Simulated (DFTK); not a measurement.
# CoMo (P-6m2) in DFTK: further runs

The runs below take CoMo through single point, with PBE.

Everything below comes from runs of DFTK 0.8.2. Logs are shortened: lines on timing, memory, paths and dates and some standing lists are left out, and cuts for length are marked.

### 1 Starting point

Symmetry: P-6m2, No. 187, hexagonal system. Conventional cell: a = 2.695 Å, b = 2.695 Å, c = 4.184 Å, α = 90.00°, β = 90.00°, γ = 120.00°. Mo (site symmetry -6m2) is surrounded by 6 Co at 2.61 Å and 6 Mo at 2.69 Å. Around Co (site symmetry -6m2) lie 6 Mo at 2.61 Å and 6 Co at 2.69 Å.

The cell comes from a database or a generator and needn't be the stable form of this composition.

### 2 Single point, PBE, collinear spin, ferromagnetic start

run.jl

```julia
using DFTK
using PseudoPotentialData
using Unitful, UnitfulAtomic
using LinearAlgebra, Printf
include("save.jl")
disable_threading()

# lattice vectors are the columns
lattice = austrip(1u"Å") * [  2.6949279053  -1.3474639526            0.0;
                      0.0   2.3338760273            0.0;
                      0.0            0.0       4.183618]
symbols   = [:Mo, :Co]
positions = [[0.3333333333, 0.6666666667, 0.0],
             [0.6666666667, 0.3333333333, 0.5]]
pseudopotentials = Dict(:Co => "Co.upf", :Mo => "Mo.upf")
elements = Dict(s => ElementPsp(s, pseudopotentials; rcut=10.0) for s in unique(symbols))
atoms    = [elements[s] for s in symbols]
magnetic_moments = [1.0, 2.0]

build_model(lattice, positions; symmetries=true) =
    model_DFT(lattice, atoms, positions;
              functionals=PBE(),
              magnetic_moments,
              spin_polarization=:collinear,
              temperature=austrip(0.05u"eV"),
              smearing=Smearing.FermiDirac(),
              symmetries)
Ecut  = 45.0  # hartree
kgrid = [10, 10, 7]
tol   = 1e-6
to_GPa = ustrip(uconvert(u"GPa", 1u"hartree/bohr^3"))

model = build_model(lattice, positions)
basis = PlaneWaveBasis(model; Ecut, kgrid)
display(basis)
scfres = self_consistent_field(basis;
                               tol,
                               ρ=guess_density(basis, magnetic_moments),
                               nbandsalg=AdaptiveBands(model; n_bands_converge=22))
display(scfres.energies)
@printf "Fermi level: %.6f eV\n" ustrip(auconvert(u"eV", something(scfres.εF, NaN)))
forces = compute_forces_cart(scfres)
println("Forces (eV/Å)")
for (s, f) in zip(symbols, forces)
    @printf "%-3s %12.6f %12.6f %12.6f\n" s ustrip.(auconvert.(u"eV/Å", f))...
end
stress = compute_stresses_cart(scfres)
println("Stress (GPa)")
display(round.(stress * to_GPa; digits=4))
@printf "Total moment: %.4f μB\n" sum(spin_density(scfres.ρ)) * scfres.basis.dvol
println("Levels at the first k-point (eV): ", round.(ustrip.(auconvert.(u"eV", scfres.eigenvalues[1][1:scfres.n_bands_converge])); digits=4))
save_scf!(scfres; forces, stress)
```

Potentials or basis: SG15 1.2 (PBE).

The run is started by

```sh
julia --threads=1 run.jl  # save.jl only writes the numbers to a file and isn't shown; printed stress counts tension as positive; times include loading and compiling
```

Output:

```text
PlaneWaveBasis discretization:

    Ecut                 : 45.0 Ha
    fft_size             : (36, 36, 50), 64800 total points
    kgrid                : MonkhorstPack([10, 10, 7])
    num.   red. kpoints  : 700
    num. irred. kpoints  : 88

    Discretized Model(gga_x_pbe+gga_c_pbe, 3D):
        lattice (in Bohr)    : [5.09268   , -2.54634  , 0         ]
                               [0         , 4.41039   , 0         ]
                               [0         , 0         , 7.90589   ]
        unit cell volume     : 177.57 Bohr³

        atoms                : CoMo
        atom potentials      : ElementPsp(:Mo, "Mo.upf")
                               ElementPsp(:Co, "Co.upf")

        num. electrons       : 31
        spin polarization    : collinear
        temperature          : 0.0018375 Ha
        smearing             : DFTK.Smearing.FermiDirac()

        terms                : Kinetic()
                               AtomicLocal()
                               AtomicNonlocal()
                               Ewald(nothing)
                               PspCorrection()
                               Hartree()
                               Xc(gga_x_pbe, gga_c_pbe)
                               Entropy()
n     Energy            log10(ΔE)   log10(Δρ)   Magnet   |Magn|   Diag   Δtime
---   ---------------   ---------   ---------   ------   ------   ----   ------
  1   -204.0476654188                   -0.61    1.371    1.400    5.1    51.3s
  2   -204.0642406515       -1.78       -1.01    1.039    1.142    1.0    25.6s
  3   -204.0695898162       -2.27       -1.46    0.741    0.954    2.6    35.2s
  4   -204.0704431849       -3.07       -1.78    0.596    0.844    1.2    25.9s
  5   -204.0705796348       -3.87       -2.12    0.502    0.732    1.7    29.4s
  6   -204.0706089578       -4.53       -2.36    0.467    0.664    1.7    28.7s
  7   -204.0706234568       -4.84       -2.84    0.469    0.640    1.5    28.4s
  8   -204.0706243241       -6.06       -3.30    0.469    0.634    2.0    30.9s
  9   -204.0706244075       -7.08       -3.72    0.468    0.633    1.5    28.0s
 10   -204.0706244216       -7.85       -4.21    0.468    0.632    2.0    28.9s
 11   -204.0706244231       -8.82       -4.92    0.468    0.632    2.1    30.4s
 12   -204.0706244232       -9.89       -5.41    0.468    0.632    2.9    33.1s
 13   -204.0706244232      -10.72       -5.71    0.468    0.632    2.3    30.8s
 14   -204.0706244232      -11.29       -6.23    0.468    0.632    1.8    29.7s
Energy breakdown (in Ha):
    Kinetic             79.2622677
    AtomicLocal         -120.4915957
    AtomicNonlocal      -40.5812774
    Ewald               -156.0904714
    PspCorrection       10.5242235
    Hartree             44.9234870
    Xc                  -21.6165755
    Entropy             -0.0006828

    total               -204.070624423238
Fermi level: 11.471919 eV
Forces (eV/Å)
Mo      0.000001    -0.000001    -0.000000
Co     -0.000000     0.000000     0.000000
Stress (GPa)
3×3 StaticArraysCore.SMatrix{3, 3, Float64, 9} with indices SOneTo(3)×SOneTo(3):
 -1.2929  -0.0      0.0
  0.0     -1.2929   0.0
 -0.0      0.0     -3.6177
Total moment: 0.4677 μB
Levels at the first k-point (eV): [-83.6514, -49.363, -46.9588, -46.9165, -46.9165, -23.5119, -22.5948, -22.5948, 3.7583, 6.6282, 9.7066, 9.7066, 10.0608, 10.3104, 10.3104, 10.9853, 10.9853, 12.9269, 14.334, 14.334, 21.7142, 26.1626]
```

Wall time 15 min (1 thread of Intel Xeon Platinum 8259CL at 2.50GHz (Skylake/Cascade Lake), shared host); peak memory 2.7 GiB.

Results:

| Item | Value |
| --- | --- |
| Free energy | -5553.0446 eV |
| Pressure | 2.1 GPa |
| Band gap on the k mesh | none (metal or under the smearing width) |
| Net moment | 0.47 μB per cell |
| Absolute moment | 0.63 μB per cell |
| Site moments | Mo -0.06; Co +0.52 μB |

### 3 Single point, PBE, collinear spin, ferromagnetic start

run.jl is that of step 2.

Potentials or basis: SPMS 1.0 (PBE).

The run is started by

```sh
julia --threads=1 run.jl  # save.jl only writes the numbers to a file and isn't shown; printed stress counts tension as positive; times include loading and compiling
```

Output:

```text
PlaneWaveBasis discretization:

    Ecut                 : 45.0 Ha
    fft_size             : (36, 36, 50), 64800 total points
    kgrid                : MonkhorstPack([10, 10, 7])
    num.   red. kpoints  : 700
    num. irred. kpoints  : 88

    Discretized Model(gga_x_pbe+gga_c_pbe, 3D):
        lattice (in Bohr)    : [5.09268   , -2.54634  , 0         ]
                               [0         , 4.41039   , 0         ]
                               [0         , 0         , 7.90589   ]
        unit cell volume     : 177.57 Bohr³

        atoms                : CoMo
        atom potentials      : ElementPsp(:Mo, "Mo.upf")
                               ElementPsp(:Co, "Co.upf")

        num. electrons       : 31
        spin polarization    : collinear
        temperature          : 0.0018375 Ha
        smearing             : DFTK.Smearing.FermiDirac()

        terms                : Kinetic()
                               AtomicLocal()
                               AtomicNonlocal()
                               Ewald(nothing)
                               PspCorrection()
                               Hartree()
                               Xc(gga_x_pbe, gga_c_pbe)
                               Entropy()
n     Energy            log10(ΔE)   log10(Δρ)   Magnet   |Magn|   Diag   Δtime
---   ---------------   ---------   ---------   ------   ------   ----   ------
  1   -210.9697133705                   -0.36    0.686    0.707    5.2    54.7s
  2   -211.6725163462       -0.15       -0.94    0.824    0.881    2.0    29.8s
  3   -211.7034139206       -1.51       -1.45    0.631    0.746    3.3    36.9s
  4   -211.7048156226       -2.85       -1.82    0.534    0.693    1.4    27.6s
  5   -211.7050562700       -3.62       -2.27    0.477    0.653    1.8    29.9s
  6   -211.7050672105       -4.96       -2.56    0.454    0.625    2.0    32.0s
  7   -211.7050749306       -5.11       -2.89    0.444    0.602    1.4    28.4s
  8   -211.7050763038       -5.86       -3.28    0.445    0.596    1.7    29.2s
  9   -211.7050765090       -6.69       -3.76    0.443    0.592    1.8    29.6s
 10   -211.7050765449       -7.45       -4.15    0.443    0.590    2.1    32.3s
 11   -211.7050765467       -8.73       -4.71    0.443    0.590    1.9    32.6s
 12   -211.7050765470       -9.61       -5.25    0.443    0.590    2.1    30.9s
 13   -211.7050765470      -10.79       -5.74    0.443    0.590    2.3    31.8s
 14   -211.7050765470      -11.06       -6.13    0.443    0.590    2.3    34.2s
Energy breakdown (in Ha):
    Kinetic             76.5005027
    AtomicLocal         -151.1525114
    AtomicNonlocal      3.6431128
    Ewald               -156.0904714
    PspCorrection       6.1330435
    Hartree             42.7008746
    Xc                  -33.4389496
    Entropy             -0.0006776

    total               -211.705076546992
Fermi level: 15.582645 eV
Forces (eV/Å)
Mo      0.000000    -0.000000     0.000000
Co     -0.000003     0.000002     0.000000
Stress (GPa)
3×3 StaticArraysCore.SMatrix{3, 3, Float64, 9} with indices SOneTo(3)×SOneTo(3):
 -1.2231   0.0      0.0
  0.0     -1.2231   0.0
 -0.0     -0.0     -3.0073
Total moment: 0.4426 μB
Levels at the first k-point (eV): [-79.5136, -45.2233, -42.8349, -42.7783, -42.7783, -19.3713, -18.4591, -18.4591, 7.8843, 10.7542, 13.8493, 13.8493, 14.1943, 14.4413, 14.4413, 15.101, 15.101, 17.037, 18.4517, 18.4517, 25.8539, 30.0601]
```

Run time: 16 min. Hardware: 1 thread of Intel Xeon Platinum 8259CL at 2.50GHz (Skylake/Cascade Lake), shared host; peak memory 2.7 GiB.

What came out:

```
Free energy            : -5760.7886 eV
Pressure               : 1.8 GPa
Band gap on the k mesh : none (metal or under the smearing width)
Net moment             : 0.44 μB per cell
Absolute moment        : 0.59 μB per cell
Site moments           : Mo -0.05; Co +0.49 μB
```

Stress tensor (GPa, compression positive):
```
1.22 0.00 0.00
0.00 1.22 0.00
0.00 0.00 3.01
```

Levels at points of the mesh, in eV from the Fermi level:
Spin up:
```tsv
k point	band 14	band 15	band 16	band 17	band 18	band 19
(0.00, 0.00, 0.00)	-1.14	-1.14	-0.48	-0.48	1.45	2.87
(-0.50, 0.00, 0.00)	-1.26	-0.88	-0.29	2.63	2.65	4.95
```
Spin down:
| k point | band 12 | band 13 | band 14 | band 15 | band 16 | band 17 | band 18 | band 19 |
| --- | --- | --- | --- | --- | --- | --- | --- | --- |
| (0.00, 0.00, 0.00) | -1.17 | -1.05 | -0.77 | -0.77 | -0.43 | -0.43 | 1.41 | 2.87 |
| (-0.50, 0.00, 0.00) | -1.68 | -1.44 | -1.03 | -0.57 | 0.41 | 2.73 | 2.96 | 4.93 |
